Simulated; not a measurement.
# SiAsH₄ (doublet): B2PLYP, PBE-QIDH, RPA-PBE over vertical spin and charge gaps and displaced geometries, cc-pVDZ

How well do these functionals follow the top wave-function level for SiAsH₄ (doublet) over vertical spin and charge gaps and displaced geometries?

Method: cc-pVDZ, all electrons in the functionals, frozen cores in the correlation of double hybrids and RPA; program: unnamed code, Gaussian basis.

The runs, in order: B2PLYP, PBE-QIDH, RPA-PBE, at charge 0, doublet; charge 0, quartet; charge 1, singlet; charge 1, triplet; displaced geometry v1; displaced geometry v2 (not every functional at every point).

23 further runs of the same task are left out: 1 for a known fault of the program, 8 that didn't finish, 14 set aside as unsound or not needed.

## Step 1: The system

The geometry is a PBE0/def2-TZVP stationary point (not a proven minimum). No spin-orbit coupling is included. The filled d shell of As may be among the frozen orbitals whatever the setting's name suggests; the logs give the count.

6 atoms, charge 0, spin multiplicity 2.

Atoms are counted from 1 here; the program's logs count them from 0.

Bond lengths: Si1–As2 2.356 Å, Si1–H3 1.492 Å, Si1–H4 1.492 Å, As2–H5 1.521 Å, As2–H6 1.521 Å. Angles: As2–Si1–H3 109.0°, As2–Si1–H4 109.0°, H3–Si1–H4 108.3°, Si1–As2–H5 93.9°, Si1–As2–H6 93.9°, H5–As2–H6 93.1°.

Coordinates:

```
Si   -0.1246    0.0000    1.6820
As    0.0578    0.0000   -0.6674
H     0.5618   -1.2100    2.2225
H     0.5618    1.2100    2.2225
H    -0.9728   -1.1040   -0.8506
H    -0.9728    1.1040   -0.8506
```

No dispersion term is added.

The geometry shown and the zero of energy belong to the point charge 0, doublet. The yardstick, UCCSDT(Q), and other wave-function levels (R restricted, U unrestricted, valence and pair active spaces) come from earlier runs.

## Step 2: B2PLYP, charge 0, doublet

in.yaml reads:

```yaml
crystal:
  periodic: [false, false, false]
  atoms:
    - {symbol: Si, position_ang: [-0.124629, 0.000001, 1.681959]}
    - {symbol: As, position_ang: [0.057778, 0.000000, -0.667422]}
    - {symbol: H, position_ang: [0.561776, -1.209969, 2.222531]}
    - {symbol: H, position_ang: [0.561775, 1.209971, 2.222530]}
    - {symbol: H, position_ang: [-0.972792, -1.104005, -0.850585]}
    - {symbol: H, position_ang: [-0.972793, 1.104003, -0.850586]}
basis:
  gaussian: {orbitals: cc-pVDZ}
magnetization: {spin_polarized: true, initial_magnetization: 1}
hamiltonian: {xc: {name: B2PLYP}}
correlation: {electrons: outside_noble_gas}
```

Launch:

```
$ dft run in.yaml --threads 1 --pin off --events-out ev --progress --plain --max-ram 2393MiB
```

Standard output:

```text
Functional definition: B2PLYP
  name "B2PLYP"
  cite "Grimme, J. Chem. Phys. 124, 034108 (2006) doi:10.1063/1.2148954"
  cite "Becke, Phys. Rev. A 38, 3098 (1988) doi:10.1103/PhysRevA.38.3098"
  cite "Lee, Yang & Parr, Phys. Rev. B 37, 785 (1988) doi:10.1103/PhysRevB.37.785"
  parameter a = 0.53
  parameter c = 0.27
  exchange = (1 - a)*b88_x + a*exact_x
  correlation = (1 - c)*lyp_c + c*(mp2_os + mp2_ss)
684 factors; integrals over basis functions are off by at most 1.1e-3 eV
mean field evaluation 1: about -68764.4832 eV, gradient 4.9e0 eV
mean field evaluation 2: about -68764.4938 eV, gradient 4.9e0 eV
mean field evaluation 4: about -68764.8291 eV, gradient 6.4e-1 eV
mean field evaluation 8: about -68764.8367 eV, gradient 4.1e-2 eV
mean field evaluation 16: about -68764.8368 eV, gradient 1.4e-4 eV
mean field -68764.83680705 eV, -2527.0611421788 hartree, gradient 4.2e-6 eV, S^2 0.754242; 0 other end points of the search recorded, 0 dependent functions left out
19 core orbitals not correlated: weight in the atoms' cores, before any rotation towards them, 1.000 or more for the frozen orbitals, at most 0.000 for the correlated occupied ones
reference -68764.83695280 eV, -2527.0611475347 hartree; 7, 6 occupied and 39, 40 virtual orbitals, 684 factors
second order -6.89178128 eV of doubles, -0.00000000 eV of singles
Total energy: -68766.69773374 eV, -2527.1295299731 hartree
```

It took 3.9 s on 1 thread of Arm Neoverse V2, shared host.

From the report: ⟨S²⟩ of the determinant 0.754 (pure doublet: 0.75).

## Step 3: B2PLYP, charge 0, quartet

in.yaml: that of step 2 with these lines changed.

```diff
@@ -11,3 +11,3 @@
   gaussian: {orbitals: cc-pVDZ}
-magnetization: {spin_polarized: true, initial_magnetization: 1}
+magnetization: {spin_polarized: true, initial_magnetization: 3}
 hamiltonian: {xc: {name: B2PLYP}}
```

Launched as before.

Standard output:

```text
Functional definition: B2PLYP
  name "B2PLYP"
  cite "Grimme, J. Chem. Phys. 124, 034108 (2006) doi:10.1063/1.2148954"
  cite "Becke, Phys. Rev. A 38, 3098 (1988) doi:10.1103/PhysRevA.38.3098"
  cite "Lee, Yang & Parr, Phys. Rev. B 37, 785 (1988) doi:10.1103/PhysRevB.37.785"
  parameter a = 0.53
  parameter c = 0.27
  exchange = (1 - a)*b88_x + a*exact_x
  correlation = (1 - c)*lyp_c + c*(mp2_os + mp2_ss)
684 factors; integrals over basis functions are off by at most 1.1e-3 eV
mean field evaluation 1: about -68757.8383 eV, gradient 7.9e0 eV
mean field evaluation 2: about -68757.8528 eV, gradient 7.9e0 eV
mean field evaluation 4: about -68758.6941 eV, gradient 1.1e0 eV
mean field evaluation 8: about -68758.7704 eV, gradient 1.7e-1 eV
mean field evaluation 16: about -68758.7750 eV, gradient 1.1e-2 eV
mean field evaluation 32: about -68758.7750 eV, gradient 1.8e-5 eV
mean field evaluation 64: about -68758.1825 eV, gradient 3.5e0 eV
mean field evaluation 96: about -68757.7483 eV, gradient 5.8e0 eV
mean field -68758.84820502 eV, -2526.8410651134 hartree, gradient 2.2e-6 eV, S^2 3.758378; 12 other end points of the search recorded, 0 dependent functions left out
19 core orbitals not correlated: weight in the atoms' cores, before any rotation towards them, 1.000 or more for the frozen orbitals, at most 0.000 for the correlated occupied ones
reference -68758.84835443 eV, -2526.8410706039 hartree; 8, 5 occupied and 38, 41 virtual orbitals, 684 factors
second order -6.27650176 eV of doubles, -0.00000000 eV of singles
Total energy: -68760.54300990 eV, -2526.9033480440 hartree
```

Run time: 23 s. Hardware: 1 thread of Arm Neoverse V2, shared host.

From the report: ⟨S²⟩ of the determinant 3.758 (pure quartet: 3.75).

From charge 0, doublet: +593.8 kJ/mol.

## Step 4: B2PLYP, charge 1, singlet

in.yaml: that of step 3 with these lines changed.

```diff
@@ -11,3 +11,4 @@
   gaussian: {orbitals: cc-pVDZ}
-magnetization: {spin_polarized: true, initial_magnetization: 3}
+total_charge: 1
+magnetization: {spin_polarized: true, initial_magnetization: 0}
 hamiltonian: {xc: {name: B2PLYP}}
```

Launched as before.

Standard output:

```text
Functional definition: B2PLYP
  name "B2PLYP"
  cite "Grimme, J. Chem. Phys. 124, 034108 (2006) doi:10.1063/1.2148954"
  cite "Becke, Phys. Rev. A 38, 3098 (1988) doi:10.1103/PhysRevA.38.3098"
  cite "Lee, Yang & Parr, Phys. Rev. B 37, 785 (1988) doi:10.1103/PhysRevB.37.785"
  parameter a = 0.53
  parameter c = 0.27
  exchange = (1 - a)*b88_x + a*exact_x
  correlation = (1 - c)*lyp_c + c*(mp2_os + mp2_ss)
684 factors; integrals over basis functions are off by at most 1.1e-3 eV
mean field evaluation 1: about -68756.2066 eV, gradient 9.3e0 eV
mean field evaluation 2: about -68756.2182 eV, gradient 9.3e0 eV
mean field evaluation 4: about -68756.9223 eV, gradient 1.4e0 eV
mean field evaluation 8: about -68756.9391 eV, gradient 1.9e-2 eV
mean field evaluation 16: about -68756.9391 eV, gradient 3.1e-5 eV
mean field evaluation 32: about -68756.9381 eV, gradient 6.8e-2 eV
mean field -68756.93906872 eV, -2526.7709056483 hartree, gradient 1.3e-6 eV, S^2 0.000000; 2 other end points of the search recorded, 0 dependent functions left out
19 core orbitals not correlated: weight in the atoms' cores, before any rotation towards them, 1.000 or more for the frozen orbitals, at most 0.000 for the correlated occupied ones
reference -68756.93920570 eV, -2526.7709106823 hartree; 6, 6 occupied and 40, 40 virtual orbitals, 684 factors
second order -6.99206795 eV of doubles, -0.00000000 eV of singles
Total energy: -68758.82706405 eV, -2526.8402881969 hartree
```

Run time: 7 s. Hardware: 1 thread of Arm Neoverse V2, shared host.

From the report: ⟨S²⟩ of the determinant 0.000 (pure singlet: 0.00).

From charge 0, doublet: +759.4 kJ/mol.

## Step 5: B2PLYP, charge 1, triplet

in.yaml: that of step 4 with these lines changed.

```diff
@@ -12,3 +12,3 @@
 total_charge: 1
-magnetization: {spin_polarized: true, initial_magnetization: 0}
+magnetization: {spin_polarized: true, initial_magnetization: 2}
 hamiltonian: {xc: {name: B2PLYP}}
```

Launched as before.

Standard output:

```text
Functional definition: B2PLYP
  name "B2PLYP"
  cite "Grimme, J. Chem. Phys. 124, 034108 (2006) doi:10.1063/1.2148954"
  cite "Becke, Phys. Rev. A 38, 3098 (1988) doi:10.1103/PhysRevA.38.3098"
  cite "Lee, Yang & Parr, Phys. Rev. B 37, 785 (1988) doi:10.1103/PhysRevB.37.785"
  parameter a = 0.53
  parameter c = 0.27
  exchange = (1 - a)*b88_x + a*exact_x
  correlation = (1 - c)*lyp_c + c*(mp2_os + mp2_ss)
684 factors; integrals over basis functions are off by at most 1.1e-3 eV
mean field evaluation 1: about -68754.6713 eV, gradient 7.7e0 eV
mean field evaluation 2: about -68754.6838 eV, gradient 7.7e0 eV
mean field evaluation 4: about -68755.2987 eV, gradient 8.9e-1 eV
mean field evaluation 8: about -68755.3124 eV, gradient 7.4e-2 eV
mean field evaluation 16: about -68755.3129 eV, gradient 2.2e-4 eV
mean field -68755.31289154 eV, -2526.7111447392 hartree, gradient 8.2e-6 eV, S^2 2.006340; 2 other end points of the search recorded, 0 dependent functions left out
19 core orbitals not correlated: weight in the atoms' cores, before any rotation towards them, 1.000 or more for the frozen orbitals, at most 0.000 for the correlated occupied ones
reference -68755.31303308 eV, -2526.7111499408 hartree; 7, 5 occupied and 39, 41 virtual orbitals, 684 factors
second order -5.95919664 eV of doubles, -0.00000000 eV of singles
Total energy: -68756.92201617 eV, -2526.7702789788 hartree
```

It took 4.8 s on 1 thread of Arm Neoverse V2, shared host.

From the report: ⟨S²⟩ of the determinant 2.006 (pure triplet: 2.00).

From charge 0, doublet: +943.2 kJ/mol.

## Step 6: B2PLYP, displaced geometry v1

in.yaml reads:

```yaml
crystal:
  periodic: [false, false, false]
  atoms:
    - {symbol: Si, position_ang: [-0.122719, 0.011265, 1.691568]}
    - {symbol: As, position_ang: [0.058855, -0.004877, -0.668966]}
    - {symbol: H, position_ang: [0.610817, -1.155536, 2.178374]}
    - {symbol: H, position_ang: [0.508039, 1.201590, 2.208175]}
    - {symbol: H, position_ang: [-1.068913, -1.096207, -0.916429]}
    - {symbol: H, position_ang: [-1.005203, 1.098782, -0.879246]}
basis:
  gaussian: {orbitals: cc-pVDZ}
magnetization: {spin_polarized: true, initial_magnetization: 1}
hamiltonian: {xc: {name: B2PLYP}}
correlation: {electrons: outside_noble_gas}
```

The command is unchanged.

Standard output:

```text
Functional definition: B2PLYP
  name "B2PLYP"
  cite "Grimme, J. Chem. Phys. 124, 034108 (2006) doi:10.1063/1.2148954"
  cite "Becke, Phys. Rev. A 38, 3098 (1988) doi:10.1103/PhysRevA.38.3098"
  cite "Lee, Yang & Parr, Phys. Rev. B 37, 785 (1988) doi:10.1103/PhysRevB.37.785"
  parameter a = 0.53
  parameter c = 0.27
  exchange = (1 - a)*b88_x + a*exact_x
  correlation = (1 - c)*lyp_c + c*(mp2_os + mp2_ss)
684 factors; integrals over basis functions are off by at most 1.1e-3 eV
mean field evaluation 1: about -68764.3779 eV, gradient 5.0e0 eV
mean field evaluation 2: about -68764.3890 eV, gradient 5.0e0 eV
mean field evaluation 4: about -68764.7316 eV, gradient 7.2e-1 eV
mean field evaluation 8: about -68764.7406 eV, gradient 4.4e-2 eV
mean field evaluation 16: about -68764.7406 eV, gradient 1.4e-4 eV
mean field -68764.74063282 eV, -2527.0576078407 hartree, gradient 5.1e-6 eV, S^2 0.754173; 0 other end points of the search recorded, 0 dependent functions left out
19 core orbitals not correlated: weight in the atoms' cores, before any rotation towards them, 1.000 or more for the frozen orbitals, at most 0.000 for the correlated occupied ones
reference -68764.74077912 eV, -2527.0576132173 hartree; 7, 6 occupied and 39, 40 virtual orbitals, 684 factors
second order -6.91763670 eV of doubles, -0.00000000 eV of singles
Total energy: -68766.60854103 eV, -2527.1262522014 hartree
```

It took 3.2 s on 1 thread of Arm Neoverse V2, shared host.

From the report: ⟨S²⟩ of the determinant 0.754 (pure doublet: 0.75).

From charge 0, doublet: +8.6 kJ/mol.

## Step 7: B2PLYP, displaced geometry v2

in.yaml reads:

```yaml
crystal:
  periodic: [false, false, false]
  atoms:
    - {symbol: Si, position_ang: [-0.007566, -0.003224, 1.674960]}
    - {symbol: As, position_ang: [0.009967, 0.005149, -0.662827]}
    - {symbol: H, position_ang: [0.590586, -1.237243, 2.218945]}
    - {symbol: H, position_ang: [0.673693, 1.127427, 2.237158]}
    - {symbol: H, position_ang: [-0.963933, -1.205682, -0.938840]}
    - {symbol: H, position_ang: [-0.830404, 1.022589, -0.919875]}
basis:
  gaussian: {orbitals: cc-pVDZ}
magnetization: {spin_polarized: true, initial_magnetization: 1}
hamiltonian: {xc: {name: B2PLYP}}
correlation: {electrons: outside_noble_gas}
```

The command is unchanged.

Standard output:

```text
Functional definition: B2PLYP
  name "B2PLYP"
  cite "Grimme, J. Chem. Phys. 124, 034108 (2006) doi:10.1063/1.2148954"
  cite "Becke, Phys. Rev. A 38, 3098 (1988) doi:10.1103/PhysRevA.38.3098"
  cite "Lee, Yang & Parr, Phys. Rev. B 37, 785 (1988) doi:10.1103/PhysRevB.37.785"
  parameter a = 0.53
  parameter c = 0.27
  exchange = (1 - a)*b88_x + a*exact_x
  correlation = (1 - c)*lyp_c + c*(mp2_os + mp2_ss)
684 factors; integrals over basis functions are off by at most 9.6e-4 eV
mean field evaluation 1: about -68763.9733 eV, gradient 5.0e0 eV
mean field evaluation 2: about -68763.9840 eV, gradient 5.0e0 eV
mean field evaluation 4: about -68764.3214 eV, gradient 6.4e-1 eV
mean field evaluation 8: about -68764.3290 eV, gradient 3.8e-2 eV
mean field evaluation 16: about -68764.3290 eV, gradient 1.3e-4 eV
mean field -68764.32903891 eV, -2527.0424820436 hartree, gradient 4.4e-6 eV, S^2 0.755088; 0 other end points of the search recorded, 0 dependent functions left out
19 core orbitals not correlated: weight in the atoms' cores, before any rotation towards them, 0.999 or more for the frozen orbitals, at most 0.000 for the correlated occupied ones
reference -68764.32918226 eV, -2527.0424873118 hartree; 7, 6 occupied and 39, 40 virtual orbitals, 684 factors
second order -6.82054470 eV of doubles, -0.00000000 eV of singles
Total energy: -68766.17072933 eV, -2527.1101629184 hartree
```

Run time: 3.8 s. Hardware: 1 thread of Arm Neoverse V2, shared host.

From the report: ⟨S²⟩ of the determinant 0.755 (pure doublet: 0.75).

From charge 0, doublet: +50.8 kJ/mol.

## Step 8: PBE-QIDH, charge 0, doublet

in.yaml reads:

```yaml
crystal:
  periodic: [false, false, false]
  atoms:
    - {symbol: Si, position_ang: [-0.124629, 0.000001, 1.681959]}
    - {symbol: As, position_ang: [0.057778, 0.000000, -0.667422]}
    - {symbol: H, position_ang: [0.561776, -1.209969, 2.222531]}
    - {symbol: H, position_ang: [0.561775, 1.209971, 2.222530]}
    - {symbol: H, position_ang: [-0.972792, -1.104005, -0.850585]}
    - {symbol: H, position_ang: [-0.972793, 1.104003, -0.850586]}
basis:
  gaussian: {orbitals: cc-pVDZ}
magnetization: {spin_polarized: true, initial_magnetization: 1}
hamiltonian: {xc: {name: PBE-QIDH}}
correlation: {electrons: outside_noble_gas}
```

Same command.

Standard output:

```text
Functional definition: PBE-QIDH
  name "PBE-QIDH"
  cite "Brémond, Sancho-García, Pérez-Jiménez & Adamo, J. Chem. Phys. 141, 031101 (2014) doi:10.1063/1.4890314"
  cite "Perdew, Burke & Ernzerhof, Phys. Rev. Lett. 77, 3865 (1996) doi:10.1103/PhysRevLett.77.3865"
  parameter a = 3^(-1/3)
  parameter c = 1/3
  exchange = (1 - a)*pbe_x + a*exact_x
  correlation = (1 - c)*pbe_c + c*(mp2_os + mp2_ss)
684 factors; integrals over basis functions are off by at most 1.1e-3 eV
mean field evaluation 1: about -68755.5132 eV, gradient 5.7e0 eV
mean field evaluation 2: about -68755.5279 eV, gradient 5.7e0 eV
mean field evaluation 4: about -68756.0296 eV, gradient 6.1e-1 eV
mean field evaluation 8: about -68756.0391 eV, gradient 5.3e-2 eV
mean field evaluation 16: about -68756.0392 eV, gradient 2.9e-4 eV
mean field -68756.03923436 eV, -2526.7378373453 hartree, gradient 2.9e-6 eV, S^2 0.755342; 0 other end points of the search recorded, 0 dependent functions left out
19 core orbitals not correlated: weight in the atoms' cores, before any rotation towards them, 1.000 or more for the frozen orbitals, at most 0.000 for the correlated occupied ones
reference -68756.03924424 eV, -2526.7378377086 hartree; 7, 6 occupied and 39, 40 virtual orbitals, 684 factors
second order -6.32385979 eV of doubles, -0.00000000 eV of singles
Total energy: -68758.14719751 eV, -2526.8153035622 hartree
```

Run time: 4.2 s. Hardware: 1 thread of Arm Neoverse V2, shared host.

From the report: ⟨S²⟩ of the determinant 0.755 (pure doublet: 0.75).

## Step 9: PBE-QIDH, charge 1, triplet

in.yaml: that of step 8 with these lines changed.

```diff
@@ -11,3 +11,4 @@
   gaussian: {orbitals: cc-pVDZ}
-magnetization: {spin_polarized: true, initial_magnetization: 1}
+total_charge: 1
+magnetization: {spin_polarized: true, initial_magnetization: 2}
 hamiltonian: {xc: {name: PBE-QIDH}}
```

Launched as before.

Standard output:

```text
Functional definition: PBE-QIDH
  name "PBE-QIDH"
  cite "Brémond, Sancho-García, Pérez-Jiménez & Adamo, J. Chem. Phys. 141, 031101 (2014) doi:10.1063/1.4890314"
  cite "Perdew, Burke & Ernzerhof, Phys. Rev. Lett. 77, 3865 (1996) doi:10.1103/PhysRevLett.77.3865"
  parameter a = 3^(-1/3)
  parameter c = 1/3
  exchange = (1 - a)*pbe_x + a*exact_x
  correlation = (1 - c)*pbe_c + c*(mp2_os + mp2_ss)
684 factors; integrals over basis functions are off by at most 1.1e-3 eV
mean field evaluation 1: about -68745.7933 eV, gradient 7.7e0 eV
mean field evaluation 2: about -68745.8098 eV, gradient 7.6e0 eV
mean field evaluation 4: about -68746.4853 eV, gradient 9.1e-1 eV
mean field evaluation 8: about -68746.5000 eV, gradient 5.8e-2 eV
mean field evaluation 16: about -68746.5003 eV, gradient 1.2e-3 eV
mean field -68746.50031473 eV, -2526.3872885150 hartree, gradient 4.5e-6 eV, S^2 2.008260; 2 other end points of the search recorded, 0 dependent functions left out
19 core orbitals not correlated: weight in the atoms' cores, before any rotation towards them, 1.000 or more for the frozen orbitals, at most 0.000 for the correlated occupied ones
reference -68746.50032492 eV, -2526.3872888893 hartree; 7, 5 occupied and 39, 41 virtual orbitals, 684 factors
second order -5.44717309 eV of doubles, -0.00000000 eV of singles
Total energy: -68748.31604928 eV, -2526.4540155289 hartree
```

Wall time 5 s (1 thread of Arm Neoverse V2, shared host).

From the report: ⟨S²⟩ of the determinant 2.008 (pure triplet: 2.00).

From charge 0, doublet: +948.6 kJ/mol.

## Step 10: RPA-PBE, charge 0, doublet

in.yaml: that of step 9 with these lines changed.

```diff
@@ -11,5 +11,4 @@
   gaussian: {orbitals: cc-pVDZ}
-total_charge: 1
-magnetization: {spin_polarized: true, initial_magnetization: 2}
-hamiltonian: {xc: {name: PBE-QIDH}}
-correlation: {electrons: outside_noble_gas}
+magnetization: {spin_polarized: true, initial_magnetization: 1}
+hamiltonian: {xc: {name: PBE}}
+correlation: {method: rpa, electrons: outside_noble_gas}
```

Same command.

Standard output:

```text
Functional definition: PBE
  name "PBE"
  cite "Perdew, Burke & Ernzerhof, Phys. Rev. Lett. 77, 3865 (1996) doi:10.1103/PhysRevLett.77.3865"
  parent pbe
  parameter kappa = 0.804
  parameter beta = 0.06672455060314922
  exchange = pbe_x(kappa = kappa, mu = beta*pi^2/3)
  correlation = pbe_c(beta = beta)
684 factors; integrals over basis functions are off by at most 1.1e-3 eV
mean field evaluation 1: about -68767.7066 eV, gradient 9.1e0 eV
mean field evaluation 2: about -68767.7021 eV, gradient 9.1e0 eV
mean field evaluation 4: about -68768.3840 eV, gradient 3.0e0 eV
mean field evaluation 8: about -68768.4643 eV, gradient 5.8e-2 eV
mean field evaluation 16: about -68768.4643 eV, gradient 9.9e-6 eV
mean field -68768.46430920 eV, -2527.1944504238 hartree, gradient 9.9e-6 eV, S^2 0.752348; 0 other end points of the search recorded, 0 dependent functions left out
19 core orbitals not correlated: weight in the atoms' cores, before any rotation towards them, 0.999 or more for the frozen orbitals, at most 0.000 for the correlated occupied ones
reference -68718.55282836 eV, -2525.3602373343 hartree; 7, 6 occupied and 39, 40 virtual orbitals, 684 factors
Total energy: -68729.61604935 eV, -2525.7668032068 hartree
```

Wall time 2.9 s (1 thread of Arm Neoverse V2, shared host).

From the report: ⟨S²⟩ of the determinant 0.752 (pure doublet: 0.75).

## Step 11: RPA-PBE, charge 0, quartet

in.yaml: that of step 10 with these lines changed.

```diff
@@ -11,3 +11,3 @@
   gaussian: {orbitals: cc-pVDZ}
-magnetization: {spin_polarized: true, initial_magnetization: 1}
+magnetization: {spin_polarized: true, initial_magnetization: 3}
 hamiltonian: {xc: {name: PBE}}
```

Launched as before.

Standard output:

```text
Functional definition: PBE
  name "PBE"
  cite "Perdew, Burke & Ernzerhof, Phys. Rev. Lett. 77, 3865 (1996) doi:10.1103/PhysRevLett.77.3865"
  parent pbe
  parameter kappa = 0.804
  parameter beta = 0.06672455060314922
  exchange = pbe_x(kappa = kappa, mu = beta*pi^2/3)
  correlation = pbe_c(beta = beta)
684 factors; integrals over basis functions are off by at most 1.1e-3 eV
mean field evaluation 1: about -68761.2935 eV, gradient 1.1e1 eV
mean field evaluation 2: about -68761.2869 eV, gradient 1.1e1 eV
mean field evaluation 4: about -68760.7785 eV, gradient 1.1e1 eV
mean field evaluation 8: about -68762.5329 eV, gradient 1.4e0 eV
mean field evaluation 16: about -68762.5602 eV, gradient 1.1e-3 eV
mean field evaluation 32: about -68761.2935 eV, gradient 1.1e1 eV
mean field evaluation 64: about -68760.7392 eV, gradient 1.2e-4 eV
mean field evaluation 96: about -68762.5598 eV, gradient 4.7e-2 eV
mean field evaluation 128: about -68761.2951 eV, gradient 6.6e0 eV
mean field evaluation 160: about -68762.4167 eV, gradient 1.1e0 eV
mean field evaluation 192: about -68762.5113 eV, gradient 5.7e-1 eV
mean field -68762.56023896 eV, -2526.9774798446 hartree, gradient 3.3e-9 eV, S^2 3.755586; 11 other end points of the search recorded, 0 dependent functions left out
19 core orbitals not correlated: weight in the atoms' cores, before any rotation towards them, 0.999 or more for the frozen orbitals, at most 0.000 for the correlated occupied ones
reference -68712.70736123 eV, -2525.1454203795 hartree; 8, 5 occupied and 38, 41 virtual orbitals, 684 factors
Total energy: -68723.54055756 eV, -2525.5435330013 hartree
```

Wall time 32 s (1 thread of Arm Neoverse V2, shared host).

From the report: ⟨S²⟩ of the determinant 3.756 (pure quartet: 3.75).

From charge 0, doublet: +586.2 kJ/mol.

(Continued in part 2 of 2.)
